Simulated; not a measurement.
# Ti2SiNi3: properties of a relaxed candidate, part 4 of 4

This session takes a relaxed cell of Ti2SiNi3 and sets out to compute bands, density of states and charges, tighten the relaxation and compute its phonons.

DFT PBE, scalar-relativistic, plane waves, PAW. Earlier steps stand in the parts before.

### Step 5. The same system, input altered

Contents of input.yaml:

```yaml
crystal:
  lattice:
    - [4.8319632152, -2.9e-09, 0.0]
    - [-2.4159816051, 4.184602896, 0.0]
    - [0.0, 0.0, 7.5396806014]
  atoms:
    - { symbol: Ti, position: [0.6666666667, 0.3333333333, 0.0561617453] }
    - { symbol: Ti, position: [0.3333333333, 0.6666666667, 0.9438382547] }
    - { symbol: Ti, position: [0.3333333333, 0.6666666667, 0.5561617453] }
    - { symbol: Ti, position: [0.6666666667, 0.3333333333, 0.4438382547] }
    - { symbol: Si, position: [0.0, 0.0, 0.5] }
    - { symbol: Si, position: [0.0, 0.0, 0.0] }
    - { symbol: Ni, position: [0.3390234379, 0.169511719, 0.75] }
    - { symbol: Ni, position: [0.6609765621, 0.830488281, 0.25] }
    - { symbol: Ni, position: [0.830488281, 0.169511719, 0.75] }
    - { symbol: Ni, position: [0.169511719, 0.830488281, 0.25] }
    - { symbol: Ni, position: [0.830488281, 0.6609765621, 0.75] }
    - { symbol: Ni, position: [0.169511719, 0.3390234379, 0.25] }
basis:
  ecutwfc: 420
kpoints:
  mp_grid: { grid: [12, 12, 6] }
hamiltonian:
  xc: pbe
scf:
  occupations: { method: fermi_dirac, width: 0.15 }
output:
  forces: true
  eigenvalues: true
  stress: true
total_charge: -1
```

Run with:

```sh
$ dft run input.yaml --threads 4 --pin off --max-ram 8192MiB --backend cpu --events-out ev --progress --plain --runs-dir out
```

The program printed, shortened:

```text
Warning: RAYON_NUM_THREADS=4 ignored (pool sized by the plan → 4); use --threads N
band count auto-derived: 102 (N_el = 165.0; filled up to band 83; 99 by the electrons, moments and atoms)
[...]
Pseudopotentials: kind: paw
Pseudopotential: Ti, paw, valence charge 12, recommended cutoff 420 eV (normal), Ti.paw
Pseudopotential: Si, paw, valence charge 4, recommended cutoff 420 eV (normal), Si.paw
[...]
  atom   5  Si     0.00000000    -0.00000000     0.00000000
  atom   6  Si    -0.00000000    -0.00000000     0.00000000
  atom   7  Ni    -0.02569847    -0.01483702     0.00000000
  atom   8  Ni     0.02569847     0.01483702     0.00000000
[...]
--- Stress (GPa, compression-positive) ---
       -6.404731      -0.000000       0.000000
       -0.000000      -6.404731       0.000000
        0.000000       0.000000      -6.119357
  P = ⅓ Tr σ = -6.3096 GPa (-63.096 kbar)
--- Band table (eV; the first three rows and the last of 76) ---
[...]
```

It took 18 s on 4 threads of Intel Xeon Platinum 8259CL at 2.50GHz (Skylake/Cascade Lake), shared host; peak memory 1.3 GiB.

### Step 6. Checking the result

The program finished normally. Convergence says nothing about whether the input makes sense.

Look at the input: total_charge is -1. The typed charge changes the electron count, so this is no longer the system that was meant.

The way back: delete total_charge (the default then holds).

| run | ending | energy change | pressure (GPa) | gap (eV) | force (eV/Å) | cycles | time |
| --- | --- | --- | --- | --- | --- | --- | --- |
| step 4 | converged | - | 0.0 | 0.00 | 0.00 | 40 | 1.7 min |
| altered | converged | not comparable | -6.3 | 0.00 | 0.03 | 10 | 18 s |

After a change of charge the difference of the totals has no physical meaning; the pressure goes from 0.0 to -6.3 GPa and the largest force goes from 0.00 to 0.03 eV/Å. A charged periodic cell is neutralised by a uniform background, so its energy and pressure also depend on the cell's size.

### Step 7. Zone-centre modes

Contents of input.yaml:

```yaml
crystal:
  lattice:
    - [4.8319632152, -2.9e-09, 0.0]
    - [-2.4159816051, 4.184602896, 0.0]
    - [0.0, 0.0, 7.5396806014]
  atoms:
    - { symbol: Ti, position: [0.6666666667, 0.3333333333, 0.0561617453] }
    - { symbol: Ti, position: [0.3333333333, 0.6666666667, 0.9438382547] }
    - { symbol: Ti, position: [0.3333333333, 0.6666666667, 0.5561617453] }
    - { symbol: Ti, position: [0.6666666667, 0.3333333333, 0.4438382547] }
    - { symbol: Si, position: [0.0, 0.0, 0.5] }
    - { symbol: Si, position: [0.0, 0.0, 0.0] }
    - { symbol: Ni, position: [0.3390234379, 0.169511719, 0.75] }
    - { symbol: Ni, position: [0.6609765621, 0.830488281, 0.25] }
    - { symbol: Ni, position: [0.830488281, 0.169511719, 0.75] }
    - { symbol: Ni, position: [0.169511719, 0.830488281, 0.25] }
    - { symbol: Ni, position: [0.830488281, 0.6609765621, 0.75] }
    - { symbol: Ni, position: [0.169511719, 0.3390234379, 0.25] }
basis:
  ecutwfc: 420
kpoints:
  mp_grid: { grid: [12, 12, 6] }
hamiltonian:
  xc: pbe
scf:
  occupations: { method: fermi_dirac, width: 0.15 }
output:
  eigenvalues: true
phonons:
  method: dfpt
```

Run with:

```sh
$ dft run input.yaml --threads 4 --pin off --max-ram 8192MiB --backend cpu --events-out ev --progress --plain --runs-dir out
```

The program printed:

```text
Warning: RAYON_NUM_THREADS=4 ignored (pool sized by the plan → 4); use --threads N
band count auto-derived: 102 (N_el = 164.0; filled up to band 82; 99 by the electrons, moments and atoms)
[... 10 set-up lines as earlier in the session ...]
Crystal: 12 atoms, lattice volume = 152.451 Å³
Basis set: ecut = 420 eV, 2929 PW (Γ), exchange–correlation on 72×72×108 points (8 copies of the dense FFT grid, shifted against one another)
Bands: 102, of which v1, the nominal top of the filled ones, is band 82 counted from 1 (81 counted from 0)
[... 1 set-up line as earlier in the session ...]
k-points: 436 of 864 (irreducible under 1 space group operation, time reversal used)
[... 10 set-up lines as earlier in the session ...]
SCF iter   1: F=—  HF=-46316.614243 eV  |F-HF|=—  |Δ(HF+E_count)|=         —  Δρ=1.14e-2  dr2=1.94e-1  ethr=1.77e-3  ⟨swp⟩=5.1  Hψ=152589  notcnv=0
preconditioner: auto → Kerker (q_TF=auto, 2.762 Å⁻¹)  [metal: Δε(μ)=0.003 eV  Ē_g=4.754 eV  σ=0.150 eV  W_gap=0.00  n_scr=54 (ndim 8)  ℏωp=27.6 eV  f_vac=0.000  D(μ)=14.03/eV (n_scr^D=182)]
SCF iter   2: F=—  HF=-46316.604261 eV  |F-HF|=—  |Δ(HF+E_count)|=   9.98e-3  Δρ=4.50e-3  dr2=4.08e-2  ethr=1.18e-4  ⟨swp⟩=1.5  Hψ=52346  notcnv=0
SCF iter   3: F=—  HF=-46316.601643 eV  |F-HF|=—  |Δ(HF+E_count)|=   2.62e-3  Δρ=1.21e-3  dr2=3.31e-3  ethr=2.49e-5  ⟨swp⟩=1.2  Hψ=44814  notcnv=0
SCF iter   4: F=—  HF=-46316.601444 eV  |F-HF|=—  |Δ(HF+E_count)|=   1.99e-4  Δρ=3.28e-4  dr2=9.19e-5  ethr=2.02e-6  ⟨swp⟩=1.8  Hψ=45988  notcnv=0
SCF iter   5: F=—  HF=-46316.601457 eV  |F-HF|=—  |Δ(HF+E_count)|=   1.25e-5  Δρ=1.21e-4  dr2=1.41e-5  ethr=5.60e-8  ⟨swp⟩=2.0  Hψ=71142  notcnv=0
SCF iter   6: F=—  HF=-46316.601431 eV  |F-HF|=—  |Δ(HF+E_count)|=   2.55e-5  Δρ=2.22e-5  dr2=6.04e-7  ethr=8.59e-9  ⟨swp⟩=2.0  Hψ=62020  notcnv=0
SCF iter   7: F=—  HF=-46316.601431 eV  |F-HF|=—  |Δ(HF+E_count)|=   1.23e-7  Δρ=5.39e-6  dr2=3.00e-8  ethr=3.68e-10  ⟨swp⟩=2.4  Hψ=78708  notcnv=0
SCF iter   8: F=—  HF=-46316.601431 eV  |F-HF|=—  |Δ(HF+E_count)|=   1.30e-9  Δρ=1.82e-6  dr2=5.98e-9  ethr=1.83e-11  ⟨swp⟩=2.1  Hψ=63996  notcnv=0
SCF iter   9: F=—  HF=-46316.601431 eV  |F-HF|=—  |Δ(HF+E_count)|=  1.96e-10  Δρ=3.69e-7  dr2=1.36e-10  ethr=3.65e-12  ⟨swp⟩=1.4  Hψ=45717  notcnv=0
SCF iter  10: F=—  HF=-46316.601431 eV  |F-HF|=—  |Δ(HF+E_count)|=  1.46e-11  Δρ=1.15e-7  dr2=1.31e-11  ethr=1.00e-12  ⟨swp⟩=6.0  Hψ=200841  notcnv=0
SCF iter  11: F=-46316.601431 eV  HF=-46316.601431 eV  |F-HF|=2.18e-11  |Δ(HF+E_count)|=    0.00e0  Δρ=1.82e-8  dr2=5.93e-13  ethr=1.00e-12  ⟨swp⟩=5.0  Hψ=163284  notcnv=0
SCF 1 converged in 11 iterations: F = -46316.601431 eV  dr2 = 5.93e-13
DFPT response loops at Γ: preconditioner auto → Kerker (q_TF=auto, 2.762 Å⁻¹) (partly filled bands, converged f_vac=0.000); β = 1.00, the filter's whole step (`scf.mixing.beta` (0.50) is not read by the response loops under this deck's `scf.mixing.preconditioner`; to damp them name `kerker` or `kerker_dos`, under which they read `scf.mixing.beta`, and type it under 1.00, their step now; both keys bind the ground state too); Broyden in place of MSR1
the run's response loops start from zero, take more passes and end by a threshold: the memory limit or budget leaves too little room for the subspace of the ground state's own states beside the solves, or none could be made (phonons.method)
```

Wall time 36 min (4 threads of Intel Xeon Platinum 8259CL at 2.50GHz (Skylake/Cascade Lake), shared host).

It was stopped at the time limit.

### Step 8. Summary of results

This closing draws on all 4 parts.

| quantity | value |
| --- | --- |
| gap | none (metal) |
| states at the Fermi level | 11.15 per eV per cell |

What this shows: It comes out metallic. Of the projected weight within 0.25 eV of the Fermi level, the largest part is Ti 3d (61 %) and Ni 3d (31 %). Spin polarisation is off in the runs that give these values; a magnetic solution could lie lower.
